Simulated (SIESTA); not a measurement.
HfB:

```
Hf B
1.0
     0.00000    2.31000    2.31000
     2.31000    0.00000    2.31000
     2.31000    2.31000    0.00000
Hf B
1 1
Direct
  0.50000 0.50000 0.50000
  0.00000 0.00000 0.00000
```

- Program: SIESTA 5.4.2
- Task: relaxation of cell and atoms
- Functional: PBE
- Potentials or basis: PseudoDojo 0.4 standard (PBE files)
- Basis: DZP (energy shift 0.003 Ry; two zetas on semicore shells)
- Grid cutoff: 1200 Ry
- Energy shift: 0.003 Ry
- k mesh: 8 × 8 × 8
- Occupations: fermi-dirac, width 0.05 eV
- Spin: no spin polarisation

At the start: pressure 31.9 GPa; volume 12.33 Å³/atom.

Q: Where does the relaxation end?

A: Over 4 steps the energy falls by 166.4 meV/atom and the volume is 14.20 Å³/atom (+15.2 %); space group Fm-3m (No. 225, to 0.05 Å).

Step by step:
```csv
step,energy change (eV),largest force (eV/Å),pressure (GPa),volume (Å³)
1,0.0000,0.0000,31.94,24.65
2,-0.0566,0.0000,28.50,24.95
3,-0.3275,0.0000,3.40,27.87
4,-0.3328,0.0000,0.04,28.40
```

Final structure:
```
CELL_PARAMETERS angstrom
0.00000 2.42168 2.42168
2.42168 0.00000 2.42168
2.42168 2.42168 0.00000
ATOMIC_POSITIONS crystal
Hf 0.50000 0.50000 0.50000
B 0.00000 0.00000 0.00000
```

Caveat: short orbitals over semicore shells can move pressures by several GPa; the volume moved by over 15 %; the volume moved by +15 % from the deposited cell, more than functionals usually miss; the basis of atomic orbitals isn't converged, which shifts pressures, moduli and gaps.

Run time: the PBE cell relaxation behind this (2 atoms in its input) took 4.8 min on one thread of AMD EPYC 9R45 (Zen 5). Launch command: `siesta HfB.fdf > HfB.out 2>&1`. The host was shared, so the time is rough.
